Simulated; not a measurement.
# C4N4O4Sn: single points with varied inputs, part 2 of 2

Gaussian basis; the settings change from run to run. The steps go on from the part before.

## 7. HSE06/ANO-RCC-VTZP

This run has charge -1, multiplicity 2, atoms shaken by 0.03 Å, a grid of angular degree 11, finite nuclei, relativity set to scalar.

The input, in.yaml:

```yaml
crystal:
  periodic: [false, false, false]
  atoms:
    - {symbol: O, position_ang: [-1.861536, -0.908305, 3.349616]}
    - {symbol: C, position_ang: [-1.554768, -0.527640, 2.264534]}
    - {symbol: N, position_ang: [-1.382311, -0.223591, 1.103759]}
    - {symbol: Sn, position_ang: [0.208266, 0.127080, -0.000948]}
    - {symbol: N, position_ang: [0.834749, 2.032151, 0.297161]}
    - {symbol: C, position_ang: [0.420176, 3.103249, -0.169629]}
    - {symbol: O, position_ang: [0.105710, 4.192122, -0.507755]}
    - {symbol: N, position_ang: [1.727104, -0.971030, 0.656496]}
    - {symbol: C, position_ang: [2.265622, -1.992846, 0.258466]}
    - {symbol: O, position_ang: [2.728670, -3.013724, -0.041671]}
    - {symbol: N, position_ang: [-0.224518, -0.184964, -1.884990]}
    - {symbol: C, position_ang: [-1.209474, -0.645468, -2.464554]}
    - {symbol: O, position_ang: [-2.038814, -1.102653, -3.062402]}
basis:
  gaussian: {orbitals: ANO-RCC-VTZP, final_grid: {core_spheres: 5, valence_spheres: 4, degree: 11}, nuclear_model: gaussian}
total_charge: -1
magnetization: {spin_polarized: true, initial_magnetization: 1}
hamiltonian: {xc: {name: HSE06}, pseudopotentials: {relativity: scalar}}
```

On the command line:

```
$ dft run in.yaml --threads 4 --pin off --events-out ev --progress --plain --max-ram 46080MiB --backend cuda --devices 0, --max-vram 37GiB
```

Log, shortened:

```text
Functional definition: HSE06
  name "HSE06"
  cite "Heyd, Scuseria & Ernzerhof, J. Chem. Phys. 118, 8207 (2003) doi:10.1063/1.1564060"
  cite "Krukau, Vydrov, Izmaylov & Scuseria, J. Chem. Phys. 125, 224106 (2006) doi:10.1063/1.2404663"
  cite "Heyd & Scuseria, J. Chem. Phys. 120, 7274 (2004) doi:10.1063/1.1668634"
  cite "Ernzerhof & Perdew, J. Chem. Phys. 109, 3313 (1998) doi:10.1063/1.476928"
  cite "Perdew, Burke & Ernzerhof, Phys. Rev. Lett. 77, 3865 (1996) doi:10.1103/PhysRevLett.77.3865"
  parent pbe
[...]
  # The whole range is PBE's own exchange, as in plane waves. The composition of these papers is wPBEh.
[...]
3412 factors; their error is unknown
151 factors; integrals over basis functions are off by at most 4.1e-6 eV
[...]
mean field -186354.42020075 eV, -6848.3986268146 hartree, gradient 3.7e-5 eV, S^2 0.752258; 0 other end points of the search recorded, 0 dependent functions left out
reference -186354.42031942 eV, -6848.3986311759 hartree; 68, 67 occupied and 360, 361 virtual orbitals, 3412 factors
Total energy: -186354.42031942 eV, -6848.3986311759 hartree
Relativity: scalar
```

Run time: 11 s. Hardware: 1 × H100 (card shared with other runs) with 4 threads of AMD EPYC 7R13, shared host; peak host memory 1.4 GiB.

⟨S²⟩ 0.752.

## 8. BHLYP/def2-SVPD

Options: atoms shaken by 0.15 Å, a point charge of 2.00 e beside it, D3(BJ) with three-body dispersion, high accuracy.

The input, in.yaml:

```yaml
crystal:
  periodic: [false, false, false]
  atoms:
    - {symbol: O, position_ang: [-2.035873, -1.215039, 3.271067]}
    - {symbol: C, position_ang: [-1.582943, -0.484300, 2.377563]}
    - {symbol: N, position_ang: [-1.607862, -0.061770, 0.962379]}
    - {symbol: Sn, position_ang: [0.288592, 0.048594, 0.249724]}
    - {symbol: N, position_ang: [0.923652, 2.256104, 0.399185]}
    - {symbol: C, position_ang: [0.107309, 3.121497, -0.448752]}
    - {symbol: O, position_ang: [-0.019903, 4.163316, -0.532757]}
    - {symbol: N, position_ang: [1.789890, -1.132654, 0.702398]}
    - {symbol: C, position_ang: [2.295304, -2.068948, 0.054190]}
    - {symbol: O, position_ang: [2.690499, -2.941672, -0.090159]}
    - {symbol: N, position_ang: [-0.097062, -0.402381, -1.903977]}
    - {symbol: C, position_ang: [-1.068807, -0.618633, -2.475705]}
    - {symbol: O, position_ang: [-2.062675, -0.927709, -3.076522]}
basis:
  gaussian: {orbitals: def2-SVPD, point_charges: [{charge: 2.00, position_ang: [6.443, 0.259, 0.528]}]}
hamiltonian: {xc: {name: BHLYP}, dispersion: d3bjatm}
accuracy: high
output: {forces: true}
```

The command is unchanged.

Log, shortened:

```text
Functional definition: BHLYP
  name "BHLYP"
  cite "Becke, J. Chem. Phys. 98, 1372 (1993) doi:10.1063/1.464304"
  cite "Becke, Phys. Rev. A 38, 3098 (1988) doi:10.1103/PhysRevA.38.3098"
  cite "Lee, Yang & Parr, Phys. Rev. B 37, 785 (1988) doi:10.1103/PhysRevB.37.785"
[...]
5883 factors; integrals over basis functions are off by at most 5.5e-8 eV
[...]
mean field -24093.68595488 eV, -885.4266275550 hartree, gradient 8.2e-8 eV, S^2 0.000000; 0 other end points of the search recorded, 0 dependent functions left out
[...]
reference -24093.68599511 eV, -885.4266290335 hartree; 53, 53 occupied and 231, 231 virtual orbitals, 5883 factors
Total energy: -24094.29106438 eV, -885.4488649190 hartree
Atom 0 at    -2.035873    -1.215039     3.271067 Å, force     4.073192     6.110775    -5.827571 eV/Å
[...]
Atom 3 at     0.288592     0.048594     0.249724 Å, force    -0.954885     3.496084    -3.144215 eV/Å
Atom 4 at     0.923652     2.256104     0.399185 Å, force    -4.168145    -1.088592    -4.347442 eV/Å
Atom 5 at     0.107309     3.121497    -0.448752 Å, force     7.440882   -15.189526     7.616196 eV/Å
Atom 6 at    -0.019903     4.163316    -0.532757 Å, force    -3.552472    13.328210    -3.308451 eV/Å
Atom 7 at     1.789890    -1.132654     0.702398 Å, force     1.213317     0.517114    -1.110075 eV/Å
Atom 8 at     2.295304    -2.068948     0.054190 Å, force   -17.477483    34.503660     9.724024 eV/Å
Atom 9 at     2.690499    -2.941672    -0.090159 Å, force    17.018084   -35.572599    -8.254662 eV/Å
Atom 10 at    -0.097062    -0.402381    -1.903977 Å, force     5.929539     1.850909     5.366608 eV/Å
Atom 11 at    -1.068807    -0.618633    -2.475705 Å, force    -8.428259    -2.719580    -4.669603 eV/Å
Atom 12 at    -2.062675    -0.927709    -3.076522 Å, force     3.149323     1.261106     1.719233 eV/Å
Dipole moment:    -0.266360     0.055749     0.452758 e Å
```

It took 9.5 s on 1 × H100 (card shared with other runs) with 4 threads of AMD EPYC 7R13, shared host; peak host memory 1.6 GiB.

Largest force 40.289 eV/Å, dipole 2.54 D.

## 9. B97/def2-mTZVPP

Options: charge +1, multiplicity 2, atoms shaken by 0.15 Å, high accuracy.

The input, in.yaml:

```yaml
crystal:
  periodic: [false, false, false]
  atoms:
    - {symbol: O, position_ang: [-1.874750, -0.872817, 3.457165]}
    - {symbol: C, position_ang: [-1.530979, -0.710754, 2.286119]}
    - {symbol: N, position_ang: [-1.398800, -0.449067, 1.288733]}
    - {symbol: Sn, position_ang: [0.158389, 0.033605, -0.002100]}
    - {symbol: N, position_ang: [0.854100, 1.973678, 0.413897]}
    - {symbol: C, position_ang: [0.416544, 3.018743, -0.300010]}
    - {symbol: O, position_ang: [0.318635, 4.289142, -0.483895]}
    - {symbol: N, position_ang: [1.710705, -0.821786, 0.782545]}
    - {symbol: C, position_ang: [2.451412, -1.909247, 0.420226]}
    - {symbol: O, position_ang: [2.759543, -3.060656, -0.035814]}
    - {symbol: N, position_ang: [-0.497484, -0.317695, -1.734193]}
    - {symbol: C, position_ang: [-1.054437, -0.449183, -2.343410]}
    - {symbol: O, position_ang: [-2.273516, -1.195721, -2.905064]}
basis:
  gaussian: {orbitals: def2-mTZVPP}
total_charge: 1
magnetization: {spin_polarized: true, initial_magnetization: 1}
hamiltonian: {xc: {name: B97}}
accuracy: high
```

Same command.

Log, shortened:

```text
Functional definition: B97
  name "B97"
  cite "Becke, J. Chem. Phys. 107, 8554 (1997) doi:10.1063/1.475007"
[...]
      + integral(e_c_pw_opposite_spin*poly(b97_u_opposite, cos0, cos1, cos2))
5764 factors; integrals over basis functions are off by at most 1.8e-7 eV
[...]
mean field -24097.26587131 eV, -885.5581870573 hartree, gradient 4.5e-8 eV, S^2 0.763473; 10 other end points of the search recorded, 0 dependent functions left out
reference -24097.26587453 eV, -885.5581871754 hartree; 53, 52 occupied and 251, 252 virtual orbitals, 5764 factors
Total energy: -24097.26587453 eV, -885.5581871754 hartree
```

Wall time 36 s (1 × H100 (card shared with other runs) with 4 threads of AMD EPYC 7R13, shared host); peak host memory 2.2 GiB.

⟨S²⟩ 0.763.

## 10. HSE06/x2c-TZVPPall

Options: multiplicity 3.

The input, in.yaml:

```yaml
crystal:
  periodic: [false, false, false]
  atoms:
    - {symbol: O, position_ang: [-1.841352, -0.876553, 3.361765]}
    - {symbol: C, position_ang: [-1.580301, -0.543661, 2.281751]}
    - {symbol: N, position_ang: [-1.392667, -0.193855, 1.140186]}
    - {symbol: Sn, position_ang: [0.222458, 0.152539, 0.041473]}
    - {symbol: N, position_ang: [0.814087, 2.023167, 0.255832]}
    - {symbol: C, position_ang: [0.418606, 3.095045, -0.135642]}
    - {symbol: O, position_ang: [0.103261, 4.160063, -0.470329]}
    - {symbol: N, position_ang: [1.737487, -0.964094, 0.644280]}
    - {symbol: C, position_ang: [2.242922, -1.990643, 0.256945]}
    - {symbol: O, position_ang: [2.781848, -2.970270, -0.051916]}
    - {symbol: N, position_ang: [-0.213719, -0.210594, -1.857496]}
    - {symbol: C, position_ang: [-1.189124, -0.651042, -2.419944]}
    - {symbol: O, position_ang: [-2.083006, -1.064803, -3.032008]}
basis:
  gaussian: {orbitals: x2c-TZVPPall}
magnetization: {spin_polarized: true, initial_magnetization: 2}
hamiltonian: {xc: {name: HSE06}}
output: {forces: true}
```

Same command.

Log:

```text
Functional definition: HSE06
  name "HSE06"
  cite "Heyd, Scuseria & Ernzerhof, J. Chem. Phys. 118, 8207 (2003) doi:10.1063/1.1564060"
  cite "Krukau, Vydrov, Izmaylov & Scuseria, J. Chem. Phys. 125, 224106 (2006) doi:10.1063/1.2404663"
  cite "Heyd & Scuseria, J. Chem. Phys. 120, 7274 (2004) doi:10.1063/1.1668634"
  cite "Ernzerhof & Perdew, J. Chem. Phys. 109, 3313 (1998) doi:10.1063/1.476928"
  cite "Perdew, Burke & Ernzerhof, Phys. Rev. Lett. 77, 3865 (1996) doi:10.1103/PhysRevLett.77.3865"
  parent pbe
  parameter a = 0.25
  parameter omega = 0.11/bohr
  # The whole range is PBE's own exchange, as in plane waves. The composition of these papers is wPBEh.
  exchange = pbe_x - a*pbe_x_sr(omega) + a*exact_x_sr(omega)
  correlation = pbe_c
2612 factors; their error is unknown
151 factors; integrals over basis functions are off by at most 2.1e-7 eV
mean field evaluation 1: about -186338.6371 eV, gradient 7.1e1 eV
mean field evaluation 2: about -186320.8105 eV, gradient 9.4e1 eV
mean field evaluation 4: about -186353.9795 eV, gradient 1.8e1 eV
mean field evaluation 8: about -186355.8153 eV, gradient 1.6e0 eV
mean field evaluation 16: about -186355.8281 eV, gradient 2.0e-1 eV
mean field evaluation 32: about -186356.3176 eV, gradient 4.5e-3 eV
mean field evaluation 64: about -186355.4108 eV, gradient 7.1e0 eV
mean field evaluation 96: about -186356.2760 eV, gradient 1.3e0 eV
mean field evaluation 128: about -186356.2373 eV, gradient 7.5e-1 eV
mean field -186356.31760430 eV, -6848.4683551091 hartree, gradient 2.6e-6 eV, S^2 2.009256; 10 other end points of the search recorded, 0 dependent functions left out
the calculation of the forces begins
reference -186356.31765466 eV, -6848.4683569600 hartree; 68, 66 occupied and 364, 366 virtual orbitals, 2612 factors
Total energy: -186356.31765466 eV, -6848.4683569600 hartree
Relativity: scalar
Atom 0 at    -1.841352    -0.876553     3.361765 Å, force     0.207704    -0.280111     0.864483 eV/Å
Atom 1 at    -1.580301    -0.543661     2.281751 Å, force    -0.735204     0.108765    -0.265239 eV/Å
Atom 2 at    -1.392667    -0.193855     1.140186 Å, force    -2.446671    -0.373360     1.547818 eV/Å
Atom 3 at     0.222458     0.152539     0.041473 Å, force     0.259439     0.011407    -0.027724 eV/Å
Atom 4 at     0.814087     2.023167     0.255832 Å, force     0.748422     2.242279     0.330948 eV/Å
Atom 5 at     0.418606     3.095045    -0.135642 Å, force     0.596011    -0.022624     0.340004 eV/Å
Atom 6 at     0.103261     4.160063    -0.470329 Å, force    -0.442380     0.535294    -0.339018 eV/Å
Atom 7 at     1.737487    -0.964094     0.644280 Å, force     2.086678    -1.337531     0.763936 eV/Å
Atom 8 at     2.242922    -1.990643     0.256945 Å, force     0.289836     0.407405     0.639582 eV/Å
Atom 9 at     2.781848    -2.970270    -0.051916 Å, force     0.142964    -0.735691    -0.467731 eV/Å
Atom 10 at    -0.213719    -0.210594    -1.857496 Å, force    -0.472122    -0.429875    -2.765154 eV/Å
Atom 11 at    -1.189124    -0.651042    -2.419944 Å, force     0.659998     0.250554    -0.475463 eV/Å
Atom 12 at    -2.083006    -1.064803    -3.032008 Å, force    -0.894676    -0.376512    -0.146442 eV/Å
Dipole moment:    -0.008519     0.030899     0.040642 e Å
```

Wall time 27 s (1 × H100 (card shared with other runs) with 4 threads of AMD EPYC 7R13, shared host); peak host memory 1.5 GiB.

Largest force 2.919 eV/Å, dipole 0.25 D, ⟨S²⟩ 2.009.

## 11. All runs side by side

```
              level  charge  multiplicity              geometry  functions  energy (eV)   time
         RPA/STO-3G       0             1                shaken         87  -180220.010  3.7 s
r2SCAN50/def2-TZVPD       0             3               relaxed        512   -24116.704  8.5 s
     LC-wPBE/STO-3G       0             3               relaxed         87  -180342.550  4.5 s
   B2PLYP/def2-SVPD       0             3                scaled        284   -24088.073    7 s
         PBE/STO-3G       0             3                shaken         87  -180337.236   18 s
 HSE06/ANO-RCC-VTZP      -1             2                shaken        428  -186354.420   11 s
    BHLYP/def2-SVPD       0             1  shaken, point charge        284   -24094.291  9.5 s
    B97/def2-mTZVPP       1             2                shaken        304   -24097.266   36 s
 HSE06/x2c-TZVPPall       0             3               relaxed        432  -186356.318   27 s
```

## 12. What came out

This closing draws on all 2 parts.

| quantity | value |
| --- | --- |
| runs | 9 |
| quickest | RPA/STO-3G, 3.7 s |
| slowest | B97/def2-mTZVPP, 36 s |

In words: The runs differ in state or geometry as well as level, so their energies can't be set against each other. Run time spans a factor of 10, from RPA/STO-3G to B97/def2-mTZVPP. The jobs differ in tasks and options as well as level.
